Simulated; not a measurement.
**C₂H₄BrGaO₂: a spread of methods and bases**

Aim: run C₂H₄BrGaO₂ under a spread of inputs, and see what each costs and gives.

Program: an electronic-structure code, Gaussian basis. Level of theory: the settings change from run to run. These are calculated values, not measurements.

## Step 1: The geometry

An earlier PBE0-D4 in a triple-zeta def2 set relaxation fixed the geometry.

SMILES `C[C](=O)[Ga]([OH])[Br]`, 10 atoms, charge 0, spin multiplicity 1.

Atoms are counted from 1 here; the program's logs count them from 0.

Bond lengths: C1–C2 1.499 Å, C1–H7 1.094 Å, C1–H8 1.091 Å, C1–H9 1.095 Å, C2–O3 1.199 Å, C2–Ga4 2.040 Å, Ga4–O5 1.782 Å, Ga4–Br6 2.288 Å, O5–H10 0.961 Å. Angles: C2–C1–H7 109.4°, C2–C1–H8 110.8°, C2–C1–H9 109.3°, H7–C1–H8 110.6°, H7–C1–H9 106.1°, H8–C1–H9 110.5°, C1–C2–O3 123.8°, C1–C2–Ga4 116.7°, O3–C2–Ga4 119.5°, C2–Ga4–O5 119.0°, C2–Ga4–Br6 123.7°, O5–Ga4–Br6 117.2°, Ga4–O5–H10 114.3°.

## Step 2: PBE0/def2-mTZVPP

This run has coordinates scaled by 1.12.

in.yaml reads:

```yaml
crystal:
  periodic: [false, false, false]
  atoms:
    - {symbol: C, position_ang: [0.262449, -1.754942, 0.570494]}
    - {symbol: C, position_ang: [-0.815704, -0.477124, 0.720122]}
    - {symbol: O, position_ang: [-1.941424, -0.530681, 1.449786]}
    - {symbol: Ga, position_ang: [-0.295715, 1.441895, -0.405230]}
    - {symbol: O, position_ang: [1.347185, 1.485636, -1.538363]}
    - {symbol: Br, position_ang: [-1.713178, 3.575058, -0.312206]}
    - {symbol: H, position_ang: [0.398934, -2.035586, -0.614845]}
    - {symbol: H, position_ang: [-0.127514, -2.726483, 1.200599]}
    - {symbol: H, position_ang: [1.367676, -1.401511, 0.966409]}
    - {symbol: H, position_ang: [1.517291, 2.423727, -2.036765]}
basis:
  gaussian: {orbitals: def2-mTZVPP}
hamiltonian: {xc: {name: PBE0}}
output: {forces: true}
```

Launch:

```sh
> dft run in.yaml --threads 4 --pin off --events-out ev --progress --plain --max-ram 10444MiB
```

What it wrote:

```text
Functional definition: PBE0
  name "PBE0"
  cite "Adamo & Barone, J. Chem. Phys. 110, 6158 (1999) doi:10.1063/1.478522"
  cite "Perdew, Burke & Ernzerhof, Phys. Rev. Lett. 77, 3865 (1996) doi:10.1103/PhysRevLett.77.3865"
  parent pbe
  parameter a = 0.25
  parameter kappa = 0.804
  parameter beta = 0.06672455060314922
  exchange = (1 - a)*pbe_x(kappa = kappa, mu = beta*pi^2/3) + a*exact_x
  correlation = pbe_c(beta = beta)
1624 factors; integrals over basis functions are off by at most 1.2e-3 eV
mean field evaluation 1: about -128625.8832 eV, gradient 7.7e1 eV
mean field evaluation 2: about -128538.8889 eV, gradient 2.1e2 eV
mean field evaluation 4: about -128635.9538 eV, gradient 2.3e1 eV
mean field evaluation 8: about -128636.9484 eV, gradient 1.1e0 eV
mean field evaluation 16: about -128637.0545 eV, gradient 7.2e-4 eV
mean field -128637.05445960 eV, -4727.3245580632 hartree, gradient 7.7e-5 eV, S^2 0.000000; 0 other end points of the search recorded, 0 dependent functions left out
the calculation of the forces begins
reference -128637.05449043 eV, -4727.3245591960 hartree; 49, 49 occupied and 129, 129 virtual orbitals, 1624 factors
Total energy: -128637.05449043 eV, -4727.3245591960 hartree
Atom 0 at     0.262449    -1.754942     0.570494 Å, force     0.152636     0.010707    -0.087590 eV/Å
Atom 1 at    -0.815704    -0.477124     0.720122 Å, force    -4.751112    -1.422073     3.567053 eV/Å
Atom 2 at    -1.941424    -0.530681     1.449786 Å, force     7.564399     0.297261    -4.876538 eV/Å
Atom 3 at    -0.295715     1.441895    -0.405230 Å, force     0.878507     0.460224    -0.795653 eV/Å
Atom 4 at     1.347185     1.485636    -1.538363 Å, force    -1.558260     3.157294    -0.230381 eV/Å
Atom 5 at    -1.713178     3.575058    -0.312206 Å, force     1.137974    -1.721075    -0.070189 eV/Å
Atom 6 at     0.398934    -2.035586    -0.614845 Å, force    -0.486401     0.811159     3.028386 eV/Å
Atom 7 at    -0.127514    -2.726483     1.200599 Å, force     0.918577     2.643051    -1.626897 eV/Å
Atom 8 at     1.367676    -1.401511     0.966409 Å, force    -2.923674    -0.784697    -0.950765 eV/Å
Atom 9 at     1.517291     2.423727    -2.036765 Å, force    -0.932645    -3.451851     2.042574 eV/Å
Dipole moment:     0.549074    -0.481778    -0.148745 e Å
```

Run time: 4.3 s. Hardware: 4 threads of Arm Neoverse V1, shared host; peak memory 0.53 GiB.

Largest force 9.005 eV/Å, dipole 3.58 D.

## Step 3: B97/def2-mTZVP

in.yaml reads:

```yaml
crystal:
  periodic: [false, false, false]
  atoms:
    - {symbol: C, position_ang: [0.234329, -1.566912, 0.509370]}
    - {symbol: C, position_ang: [-0.728307, -0.426004, 0.642966]}
    - {symbol: O, position_ang: [-1.733414, -0.473822, 1.294452]}
    - {symbol: Ga, position_ang: [-0.264031, 1.287406, -0.361813]}
    - {symbol: O, position_ang: [1.202844, 1.326461, -1.373539]}
    - {symbol: Br, position_ang: [-1.529623, 3.192016, -0.278756]}
    - {symbol: H, position_ang: [0.356191, -1.817488, -0.548969]}
    - {symbol: H, position_ang: [-0.113852, -2.434360, 1.071963]}
    - {symbol: H, position_ang: [1.221139, -1.251349, 0.862866]}
    - {symbol: H, position_ang: [1.354724, 2.164042, -1.818540]}
basis:
  gaussian: {orbitals: def2-mTZVP}
hamiltonian: {xc: {name: B97}}
output: {forces: true}
```

Launched as before.

What it wrote:

```text
Functional definition: B97
  name "B97"
  cite "Becke, J. Chem. Phys. 107, 8554 (1997) doi:10.1063/1.475007"
  parameter cx = 0.1943
  parameter cx0 = 0.8094
  parameter cx1 = 0.5073
  parameter cx2 = 0.7481
  parameter css0 = 0.1737
  parameter css1 = 2.3487
  parameter css2 = -2.4868
  parameter cos0 = 0.9454
  parameter cos1 = 0.7471
  parameter cos2 = -4.5961
  exchange = spin_sum(e_x_unif_s*poly(b97_u_x, cx0, cx1, cx2)) + cx*exact_x
  correlation = spin_sum(e_c_pw_same_spin*poly(b97_u_same, css0, css1, css2))
      + integral(e_c_pw_opposite_spin*poly(b97_u_opposite, cos0, cos1, cos2))
1566 factors; integrals over basis functions are off by at most 1.1e-3 eV
mean field evaluation 1: about -128640.7369 eV, gradient 8.5e1 eV
mean field evaluation 2: about -128591.4304 eV, gradient 1.7e2 eV
mean field evaluation 4: about -128653.3997 eV, gradient 1.2e1 eV
mean field evaluation 8: about -128653.7853 eV, gradient 2.0e0 eV
mean field evaluation 16: about -128653.7920 eV, gradient 1.1e-3 eV
mean field -128653.79198262 eV, -4727.9396506892 hartree, gradient 3.6e-5 eV, S^2 0.000000; 0 other end points of the search recorded, 0 dependent functions left out
the calculation of the forces begins
reference -128653.79200950 eV, -4727.9396516770 hartree; 49, 49 occupied and 121, 121 virtual orbitals, 1566 factors
Total energy: -128653.79200950 eV, -4727.9396516770 hartree
Atom 0 at     0.234329    -1.566912     0.509370 Å, force     0.189142    -0.188932    -0.040609 eV/Å
Atom 1 at    -0.728307    -0.426004     0.642966 Å, force     0.332596     0.088293    -0.244706 eV/Å
Atom 2 at    -1.733414    -0.473822     1.294452 Å, force    -0.675674    -0.045479     0.443769 eV/Å
Atom 3 at    -0.264031     1.287406    -0.361813 Å, force    -0.067740    -0.055791     0.071020 eV/Å
Atom 4 at     1.202844     1.326461    -1.373539 Å, force     0.263159    -0.219238    -0.089381 eV/Å
Atom 5 at    -1.529623     3.192016    -0.278756 Å, force    -0.215440     0.317695     0.016647 eV/Å
Atom 6 at     0.356191    -1.817488    -0.548969 Å, force     0.017857    -0.055282    -0.046642 eV/Å
Atom 7 at    -0.113852    -2.434360     1.071963 Å, force     0.009379    -0.052874     0.016059 eV/Å
Atom 8 at     1.221139    -1.251349     0.862866 Å, force     0.060624    -0.023277     0.027942 eV/Å
Atom 9 at     1.354724     2.164042    -1.818540 Å, force     0.086097     0.234885    -0.154098 eV/Å
Dipole moment:     0.439237    -0.255033    -0.171416 e Å
```

Run time: 8 s. Hardware: 4 threads of Arm Neoverse V1, shared host; peak memory 0.58 GiB.

Largest force 0.810 eV/Å, dipole 2.57 D.

## Step 4: r2SCANh/def2-TZVP

Options: atoms shaken by 0.03 Å, D3(BJ) with three-body dispersion.

in.yaml reads:

```yaml
crystal:
  periodic: [false, false, false]
  atoms:
    - {symbol: C, position_ang: [0.211638, -1.561418, 0.549603]}
    - {symbol: C, position_ang: [-0.711497, -0.400433, 0.663498]}
    - {symbol: O, position_ang: [-1.737166, -0.453832, 1.287316]}
    - {symbol: Ga, position_ang: [-0.286242, 1.307370, -0.365071]}
    - {symbol: O, position_ang: [1.191643, 1.346572, -1.367456]}
    - {symbol: Br, position_ang: [-1.558391, 3.194250, -0.250712]}
    - {symbol: H, position_ang: [0.386614, -1.860331, -0.549322]}
    - {symbol: H, position_ang: [-0.162777, -2.415830, 1.069750]}
    - {symbol: H, position_ang: [1.222065, -1.239221, 0.903147]}
    - {symbol: H, position_ang: [1.289574, 2.200328, -1.815449]}
basis:
  gaussian: {orbitals: def2-TZVP}
hamiltonian: {xc: {name: r2SCANh}, dispersion: d3bjatm}
```

Launched as before.

What it wrote:

```text
Functional definition: r2SCANh
  name "r2SCANh"
  cite "Bursch, Neugebauer, Ehlert & Grimme, J. Chem. Phys. 156, 134105 (2022) doi:10.1063/5.0086040"
  cite "Furness, Kaplan, Ning, Perdew & Sun, J. Phys. Chem. Lett. 11, 8208 (2020) doi:10.1021/acs.jpclett.0c02405"
  cite "Furness, Kaplan, Ning, Perdew & Sun, J. Phys. Chem. Lett. 11, 9248 (2020) doi:10.1021/acs.jpclett.0c03077"
  parent r2scan
  parameter a = 0.1
  parameter k0 = 0.174
  parameter k1 = 0.065
  parameter a1 = 4.9479
  exchange = (1 - a)*r2scan_x(k0 = k0, k1 = k1, a1 = a1) + a*exact_x
  correlation = r2scan_c
1620 factors; their error is unknown
mean field evaluation 1: about -128644.6864 eV, gradient 8.4e1 eV
mean field evaluation 2: about -128591.3976 eV, gradient 1.8e2 eV
mean field evaluation 4: about -128657.1007 eV, gradient 1.4e1 eV
mean field evaluation 8: about -128657.5034 eV, gradient 1.6e-1 eV
mean field evaluation 16: about -128657.7230 eV, gradient 9.8e-4 eV
mean field -128657.72300225 eV, -4728.0841129957 hartree, gradient 2.3e-5 eV, S^2 0.000000; 0 other end points of the search recorded, 0 dependent functions left out
reference -128657.72301327 eV, -4728.0841134008 hartree; 49, 49 occupied and 195, 195 virtual orbitals, 1620 factors
Total energy: -128657.79302461 eV, -4728.0866862701 hartree
```

Run time: 8 s. Hardware: 4 threads of Arm Neoverse V1, shared host; peak memory 0.74 GiB.

## Step 5: B2GP-PLYP/def2-mTZVPP

This run has a grid of angular degree 11, high accuracy.

in.yaml reads:

```yaml
crystal:
  periodic: [false, false, false]
  atoms:
    - {symbol: C, position_ang: [0.234329, -1.566912, 0.509370]}
    - {symbol: C, position_ang: [-0.728307, -0.426004, 0.642966]}
    - {symbol: O, position_ang: [-1.733414, -0.473822, 1.294452]}
    - {symbol: Ga, position_ang: [-0.264031, 1.287406, -0.361813]}
    - {symbol: O, position_ang: [1.202844, 1.326461, -1.373539]}
    - {symbol: Br, position_ang: [-1.529623, 3.192016, -0.278756]}
    - {symbol: H, position_ang: [0.356191, -1.817488, -0.548969]}
    - {symbol: H, position_ang: [-0.113852, -2.434360, 1.071963]}
    - {symbol: H, position_ang: [1.221139, -1.251349, 0.862866]}
    - {symbol: H, position_ang: [1.354724, 2.164042, -1.818540]}
basis:
  gaussian: {orbitals: def2-mTZVPP, final_grid: {core_spheres: 5, valence_spheres: 4, degree: 11}}
hamiltonian: {xc: {name: B2GP-PLYP}}
accuracy: high
output: {forces: true}
```

Launched as before.

What it wrote:

```text
Functional definition: B2GP-PLYP
  name "B2GP-PLYP"
  cite "Karton, Tarnopolsky, Lamère, Schatz & Martin, J. Phys. Chem. A 112, 12868 (2008) doi:10.1021/jp801805p"
  cite "Becke, Phys. Rev. A 38, 3098 (1988) doi:10.1103/PhysRevA.38.3098"
  cite "Lee, Yang & Parr, Phys. Rev. B 37, 785 (1988) doi:10.1103/PhysRevB.37.785"
  parameter a = 0.65
  parameter c = 0.36
  exchange = (1 - a)*b88_x + a*exact_x
  correlation = (1 - c)*lyp_c + c*(mp2_os + mp2_ss)
3535 factors; integrals over basis functions are off by at most 4.4e-8 eV
mean field evaluation 1: about -128607.1143 eV, gradient 6.2e1 eV
mean field evaluation 2: about -128607.1908 eV, gradient 6.2e1 eV
mean field evaluation 4: about -128613.9905 eV, gradient 6.9e0 eV
mean field evaluation 8: about -128614.1052 eV, gradient 9.2e-1 eV
mean field evaluation 16: about -128614.1074 eV, gradient 2.3e-4 eV
mean field -128614.10741320 eV, -4726.4812696619 hartree, gradient 3.9e-8 eV, S^2 0.000000; 0 other end points of the search recorded, 0 dependent functions left out
22 core orbitals not correlated: weight in the atoms' cores, before any rotation towards them, 1.000 or more for the frozen orbitals, at most 0.000 for the correlated occupied ones
reference -128614.10743123 eV, -4726.4812703244 hartree; 27, 27 occupied and 129, 129 virtual orbitals, 3535 factors
second order -35.04404325 eV of doubles, -0.00000000 eV of singles
the calculation of the forces begins
Total energy: -128626.72328680 eV, -4726.9448944653 hartree
Atom 0 at     0.234329    -1.566912     0.509370 Å, force     0.259021    -0.234564    -0.048708 eV/Å
Atom 1 at    -0.728307    -0.426004     0.642966 Å, force     0.545923     0.204207    -0.435894 eV/Å
Atom 2 at    -1.733414    -0.473822     1.294452 Å, force    -0.686218    -0.084627     0.469862 eV/Å
Atom 3 at    -0.264031     1.287406    -0.361813 Å, force    -0.003707    -0.144058     0.068066 eV/Å
Atom 4 at     1.202844     1.326461    -1.373539 Å, force     0.131095    -0.072951    -0.065016 eV/Å
Atom 5 at    -1.529623     3.192016    -0.278756 Å, force    -0.151466     0.210196     0.018447 eV/Å
Atom 6 at     0.356191    -1.817488    -0.548969 Å, force    -0.059125     0.002068     0.098256 eV/Å
Atom 7 at    -0.113852    -2.434360     1.071963 Å, force     0.042469     0.063978    -0.052410 eV/Å
Atom 8 at     1.221139    -1.251349     0.862866 Å, force    -0.127759    -0.024310     0.011111 eV/Å
Atom 9 at     1.354724     2.164042    -1.818540 Å, force     0.049767     0.080062    -0.063714 eV/Å
Dipole moment:     0.442920    -0.244369    -0.178184 e Å
```

Wall time 27 s (4 threads of Arm Neoverse V1, shared host); peak memory 1.2 GiB.

Largest force 0.836 eV/Å, dipole 2.58 D.

[end of part 1 of 2]
